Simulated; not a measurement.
**TaCl (septet): PBE, BLYP, r2SCAN, B97M-V, PBE0, B3LYP over vertical spin and charge gaps, def2-QZVPP**

Aim: run TaCl (septet) with these functionals over vertical spin and charge gaps, and hold them against the top wave-function level at the same points.

Computed with an electronic-structure code, Gaussian basis. Level: def2-QZVPP, all electrons in the functionals.

The runs, in order: PBE, BLYP, r2SCAN, B97M-V, PBE0, B3LYP, at charge 0, septet; charge 0, quintet; charge 0, nonet; charge 1, sextet; charge 1, octet.

## (1) The system

The geometry is a PBE0/def2-TZVP stationary point (not a proven minimum). No spin-orbit coupling is included. Elements past krypton take def2 core potentials.

2 atoms, charge 0, spin multiplicity 7.

Atoms are counted from 1 here; the program's logs count them from 0.

Bond lengths: Ta1–Cl2 2.875 Å.

No dispersion term is added; B97M-V holds VV10 nonlocal correlation. B3LYP takes the VWN-RPA correlation.

The geometry shown and the zero of energy belong to the point charge 0, septet. The yardstick, UCCSD(T), and other wave-function levels (R restricted, U unrestricted, valence and pair active spaces) come from earlier runs.

## (2) PBE, charge 0, septet

Contents of in.yaml:

```yaml
crystal:
  periodic: [false, false, false]
  atoms:
    - {symbol: Ta, position_ang: [0.000000, 0.000000, 0.000000]}
    - {symbol: Cl, position_ang: [0.000000, 0.000000, 2.875200]}
basis:
  gaussian: {orbitals: "def2-QZVPP.json"}
magnetization: {spin_polarized: true, initial_magnetization: 6}
hamiltonian: {xc: {name: PBE}}
output: {orbitals: {seedname: orbitals}}
```

Command:

```console
> dft run in.yaml --threads 2 --pin off --events-out ev --progress --plain --max-ram 24576MiB --backend cuda --devices 0, --max-vram 18GiB
```

Standard output, cut to the lines that bear on the results:

```text
Functional definition: PBE
  name "PBE"
  cite "Perdew, Burke & Ernzerhof, Phys. Rev. Lett. 77, 3865 (1996) doi:10.1103/PhysRevLett.77.3865"
  parent pbe
[...]
720 factors; their error is unknown
[...]
mean field -14063.52650149 eV, -516.8250663290 hartree, gradient 4.3e-6 eV, S^2 12.004418; 10 other end points of the search recorded, 0 dependent functions left out
reference -14063.52654497 eV, -516.8250679268 hartree; 18, 12 occupied and 133, 139 virtual orbitals, 720 factors
Total energy: -14063.52654497 eV, -516.8250679268 hartree
```

Run time: 18 s. Hardware: 1 × H100 (card shared with other runs) with 2 threads of AMD EPYC 7R13, shared host; peak host memory 0.82 GiB.

From the report: ⟨S²⟩ of the determinant 12.004 (pure septet: 12.00).

## (3) PBE, charge 0, quintet

in.yaml: that of step 2 with these lines changed.

```diff
@@ -7,3 +7,3 @@
   gaussian: {orbitals: "def2-QZVPP.json"}
-magnetization: {spin_polarized: true, initial_magnetization: 6}
+magnetization: {spin_polarized: true, initial_magnetization: 4}
 hamiltonian: {xc: {name: PBE}}
```

Launched as before.

Standard output, cut to the lines that bear on the results:

```text
Functional definition: PBE
  name "PBE"
  cite "Perdew, Burke & Ernzerhof, Phys. Rev. Lett. 77, 3865 (1996) doi:10.1103/PhysRevLett.77.3865"
  parent pbe
[...]
720 factors; their error is unknown
[...]
mean field -14067.15538640 eV, -516.9584253897 hartree, gradient 1.3e-6 eV, S^2 6.014845; 20 other end points of the search recorded, 0 dependent functions left out
reference -14067.15542497 eV, -516.9584268073 hartree; 17, 13 occupied and 134, 138 virtual orbitals, 720 factors
Total energy: -14067.15542497 eV, -516.9584268073 hartree
```

It took 30 s on 1 × H100 (card shared with other runs) with 2 threads of AMD EPYC 7R13, shared host; peak host memory 0.83 GiB.

From the report: ⟨S²⟩ of the determinant 6.015 (pure quintet: 6.00).

From charge 0, septet: -3.629 eV.

## (4) PBE, charge 0, nonet

in.yaml: that of step 3 with these lines changed.

```diff
@@ -7,3 +7,3 @@
   gaussian: {orbitals: "def2-QZVPP.json"}
-magnetization: {spin_polarized: true, initial_magnetization: 4}
+magnetization: {spin_polarized: true, initial_magnetization: 8}
 hamiltonian: {xc: {name: PBE}}
```

The command is unchanged.

Standard output, cut to the lines that bear on the results:

```text
Functional definition: PBE
  name "PBE"
  cite "Perdew, Burke & Ernzerhof, Phys. Rev. Lett. 77, 3865 (1996) doi:10.1103/PhysRevLett.77.3865"
  parent pbe
[...]
720 factors; their error is unknown
[...]
mean field -14055.06842862 eV, -516.5142378844 hartree, gradient 3.6e-6 eV, S^2 20.003747; 7 other end points of the search recorded, 0 dependent functions left out
reference -14055.06846969 eV, -516.5142393936 hartree; 19, 11 occupied and 132, 140 virtual orbitals, 720 factors
Total energy: -14055.06846969 eV, -516.5142393936 hartree
```

It took 13 s on 1 × H100 (card shared with other runs) with 2 threads of AMD EPYC 7R13, shared host; peak host memory 0.84 GiB.

From the report: ⟨S²⟩ of the determinant 20.004 (pure nonet: 20.00).

From charge 0, septet: +8.458 eV.

## (5) PBE, charge 1, sextet

in.yaml: that of step 4 with these lines changed.

```diff
@@ -7,3 +7,4 @@
   gaussian: {orbitals: "def2-QZVPP.json"}
-magnetization: {spin_polarized: true, initial_magnetization: 8}
+total_charge: 1
+magnetization: {spin_polarized: true, initial_magnetization: 5}
 hamiltonian: {xc: {name: PBE}}
```

Launched as before.

Standard output, cut to the lines that bear on the results:

```text
Functional definition: PBE
  name "PBE"
  cite "Perdew, Burke & Ernzerhof, Phys. Rev. Lett. 77, 3865 (1996) doi:10.1103/PhysRevLett.77.3865"
  parent pbe
[...]
720 factors; their error is unknown
[...]
mean field -14057.25460172 eV, -516.5945782639 hartree, gradient 2.7e-6 eV, S^2 8.754974; 16 other end points of the search recorded, 0 dependent functions left out
reference -14057.25464398 eV, -516.5945798169 hartree; 17, 12 occupied and 134, 139 virtual orbitals, 720 factors
Total energy: -14057.25464398 eV, -516.5945798169 hartree
```

Wall time 20 s (1 × H100 (card shared with other runs) with 2 threads of AMD EPYC 7R13, shared host); peak host memory 0.83 GiB.

From the report: ⟨S²⟩ of the determinant 8.755 (pure sextet: 8.75).

From charge 0, septet: +6.272 eV.

## (6) PBE, charge 1, octet

in.yaml: that of step 5 with these lines changed.

```diff
@@ -8,3 +8,3 @@
 total_charge: 1
-magnetization: {spin_polarized: true, initial_magnetization: 5}
+magnetization: {spin_polarized: true, initial_magnetization: 7}
 hamiltonian: {xc: {name: PBE}}
```

The command is unchanged.

Standard output, cut to the lines that bear on the results:

```text
Functional definition: PBE
  name "PBE"
  cite "Perdew, Burke & Ernzerhof, Phys. Rev. Lett. 77, 3865 (1996) doi:10.1103/PhysRevLett.77.3865"
  parent pbe
[...]
720 factors; their error is unknown
[...]
mean field -14050.44713816 eV, -516.3444085921 hartree, gradient 9.4e-6 eV, S^2 15.753886; 14 other end points of the search recorded, 0 dependent functions left out
reference -14050.44718552 eV, -516.3444103328 hartree; 18, 11 occupied and 133, 140 virtual orbitals, 720 factors
Total energy: -14050.44718552 eV, -516.3444103328 hartree
```

It took 17 s on 1 × H100 (card shared with other runs) with 2 threads of AMD EPYC 7R13, shared host; peak host memory 0.83 GiB.

From the report: ⟨S²⟩ of the determinant 15.754 (pure octet: 15.75).

From charge 0, septet: +13.079 eV.

## (7) BLYP, charge 0, septet

Contents of in.yaml:

```yaml
crystal:
  periodic: [false, false, false]
  atoms:
    - {symbol: Ta, position_ang: [0.000000, 0.000000, 0.000000]}
    - {symbol: Cl, position_ang: [0.000000, 0.000000, 2.875200]}
basis:
  gaussian: {orbitals: "def2-QZVPP.json"}
magnetization: {spin_polarized: true, initial_magnetization: 6}
hamiltonian: {xc: {name: BLYP}}
```

Launched as before.

Standard output, cut to the lines that bear on the results:

```text
Functional definition: BLYP
  name "BLYP"
  cite "Becke, Phys. Rev. A 38, 3098 (1988) doi:10.1103/PhysRevA.38.3098"
  cite "Lee, Yang & Parr, Phys. Rev. B 37, 785 (1988) doi:10.1103/PhysRevB.37.785"
[...]
720 factors; their error is unknown
[...]
mean field -14067.22864775 eV, -516.9611176947 hartree, gradient 5.2e-6 eV, S^2 12.003232; 7 other end points of the search recorded, 0 dependent functions left out
reference -14067.22891233 eV, -516.9611274178 hartree; 18, 12 occupied and 133, 139 virtual orbitals, 720 factors
Total energy: -14067.22891233 eV, -516.9611274178 hartree
```

It took 21 s on 1 × H100 (card shared with other runs) with 2 threads of AMD EPYC 7R13, shared host; peak host memory 0.83 GiB.

From the report: ⟨S²⟩ of the determinant 12.003 (pure septet: 12.00).

## (8) BLYP, charge 0, quintet

in.yaml: that of step 7 with these lines changed.

```diff
@@ -7,3 +7,3 @@
   gaussian: {orbitals: "def2-QZVPP.json"}
-magnetization: {spin_polarized: true, initial_magnetization: 6}
+magnetization: {spin_polarized: true, initial_magnetization: 4}
 hamiltonian: {xc: {name: BLYP}}
```

Launched as before.

Standard output, cut to the lines that bear on the results:

```text
Functional definition: BLYP
  name "BLYP"
  cite "Becke, Phys. Rev. A 38, 3098 (1988) doi:10.1103/PhysRevA.38.3098"
  cite "Lee, Yang & Parr, Phys. Rev. B 37, 785 (1988) doi:10.1103/PhysRevB.37.785"
[...]
720 factors; their error is unknown
[...]
mean field -14071.05709380 eV, -517.1018104921 hartree, gradient 1.4e-6 eV, S^2 6.006204; 14 other end points of the search recorded, 0 dependent functions left out
reference -14071.05735049 eV, -517.1018199254 hartree; 17, 13 occupied and 134, 138 virtual orbitals, 720 factors
Total energy: -14071.05735049 eV, -517.1018199254 hartree
```

Wall time 13 s (1 × H100 (card shared with other runs) with 2 threads of AMD EPYC 7R13, shared host); peak host memory 0.83 GiB.

From the report: ⟨S²⟩ of the determinant 6.006 (pure quintet: 6.00).

From charge 0, septet: -3.828 eV.

## (9) BLYP, charge 0, nonet

in.yaml: that of step 8 with these lines changed.

```diff
@@ -7,3 +7,3 @@
   gaussian: {orbitals: "def2-QZVPP.json"}
-magnetization: {spin_polarized: true, initial_magnetization: 4}
+magnetization: {spin_polarized: true, initial_magnetization: 8}
 hamiltonian: {xc: {name: BLYP}}
```

Same command.

Standard output, cut to the lines that bear on the results:

```text
Functional definition: BLYP
  name "BLYP"
  cite "Becke, Phys. Rev. A 38, 3098 (1988) doi:10.1103/PhysRevA.38.3098"
  cite "Lee, Yang & Parr, Phys. Rev. B 37, 785 (1988) doi:10.1103/PhysRevB.37.785"
[...]
720 factors; their error is unknown
[...]
mean field -14058.48406002 eV, -516.6397600228 hartree, gradient 9.1e-6 eV, S^2 20.002637; 7 other end points of the search recorded, 0 dependent functions left out
reference -14058.48433453 eV, -516.6397701111 hartree; 19, 11 occupied and 132, 140 virtual orbitals, 720 factors
Total energy: -14058.48433453 eV, -516.6397701111 hartree
```

It took 7.5 s on 1 × H100 (card shared with other runs) with 2 threads of AMD EPYC 7R13, shared host; peak host memory 0.84 GiB.

From the report: ⟨S²⟩ of the determinant 20.003 (pure nonet: 20.00).

From charge 0, septet: +8.745 eV.

## (10) BLYP, charge 1, sextet

in.yaml: that of step 9 with these lines changed.

```diff
@@ -7,3 +7,4 @@
   gaussian: {orbitals: "def2-QZVPP.json"}
-magnetization: {spin_polarized: true, initial_magnetization: 8}
+total_charge: 1
+magnetization: {spin_polarized: true, initial_magnetization: 5}
 hamiltonian: {xc: {name: BLYP}}
```

The command is unchanged.

Standard output, cut to the lines that bear on the results:

```text
Functional definition: BLYP
  name "BLYP"
  cite "Becke, Phys. Rev. A 38, 3098 (1988) doi:10.1103/PhysRevA.38.3098"
  cite "Lee, Yang & Parr, Phys. Rev. B 37, 785 (1988) doi:10.1103/PhysRevB.37.785"
[...]
720 factors; their error is unknown
[...]
mean field -14061.28811022 eV, -516.7428069672 hartree, gradient 1.2e-6 eV, S^2 8.753464; 16 other end points of the search recorded, 0 dependent functions left out
reference -14061.28838456 eV, -516.7428170488 hartree; 17, 12 occupied and 134, 139 virtual orbitals, 720 factors
Total energy: -14061.28838456 eV, -516.7428170488 hartree
```

It took 50 s on 1 × H100 (card shared with other runs) with 2 threads of AMD EPYC 7R13, shared host; peak host memory 0.83 GiB.

From the report: ⟨S²⟩ of the determinant 8.753 (pure sextet: 8.75).

From charge 0, septet: +5.941 eV.

## (11) BLYP, charge 1, octet

in.yaml: that of step 10 with these lines changed.

```diff
@@ -8,3 +8,3 @@
 total_charge: 1
-magnetization: {spin_polarized: true, initial_magnetization: 5}
+magnetization: {spin_polarized: true, initial_magnetization: 7}
 hamiltonian: {xc: {name: BLYP}}
```

The command is unchanged.

Standard output, cut to the lines that bear on the results:

```text
Functional definition: BLYP
  name "BLYP"
  cite "Becke, Phys. Rev. A 38, 3098 (1988) doi:10.1103/PhysRevA.38.3098"
  cite "Lee, Yang & Parr, Phys. Rev. B 37, 785 (1988) doi:10.1103/PhysRevB.37.785"
[...]
720 factors; their error is unknown
[...]
mean field -14054.19439287 eV, -516.4821176629 hartree, gradient 9.4e-6 eV, S^2 15.752836; 13 other end points of the search recorded, 0 dependent functions left out
reference -14054.19467885 eV, -516.4821281726 hartree; 18, 11 occupied and 133, 140 virtual orbitals, 720 factors
Total energy: -14054.19467885 eV, -516.4821281726 hartree
```

Run time: 18 s. Hardware: 1 × H100 (card shared with other runs) with 2 threads of AMD EPYC 7R13, shared host; peak host memory 0.82 GiB.

From the report: ⟨S²⟩ of the determinant 15.753 (pure octet: 15.75).

From charge 0, septet: +13.034 eV.

## (12) r2SCAN, charge 0, septet

Contents of in.yaml:

```yaml
crystal:
  periodic: [false, false, false]
  atoms:
    - {symbol: Ta, position_ang: [0.000000, 0.000000, 0.000000]}
    - {symbol: Cl, position_ang: [0.000000, 0.000000, 2.875200]}
basis:
  gaussian: {orbitals: "def2-QZVPP.json"}
magnetization: {spin_polarized: true, initial_magnetization: 6}
hamiltonian: {xc: {name: r2SCAN}}
```

Same command.

Standard output, cut to the lines that bear on the results:

```text
Functional definition: r2SCAN
  name "r2SCAN"
  cite "Furness, Kaplan, Ning, Perdew & Sun, J. Phys. Chem. Lett. 11, 8208 (2020) doi:10.1021/acs.jpclett.0c02405"
  cite "Furness, Kaplan, Ning, Perdew & Sun, J. Phys. Chem. Lett. 11, 9248 (2020) doi:10.1021/acs.jpclett.0c03077"
  parent r2scan
[...]
720 factors; their error is unknown
[...]
mean field -14068.09289339 eV, -516.9928781363 hartree, gradient 5.9e-6 eV, S^2 12.009098; 11 other end points of the search recorded, 0 dependent functions left out
reference -14068.09291209 eV, -516.9928788234 hartree; 18, 12 occupied and 133, 139 virtual orbitals, 720 factors
Total energy: -14068.09291209 eV, -516.9928788234 hartree
```

Wall time 20 s (1 × H100 (card shared with other runs) with 2 threads of AMD EPYC 7R13, shared host); peak host memory 0.84 GiB.

From the report: ⟨S²⟩ of the determinant 12.009 (pure septet: 12.00).

(Part 1 of 3 ends here.)
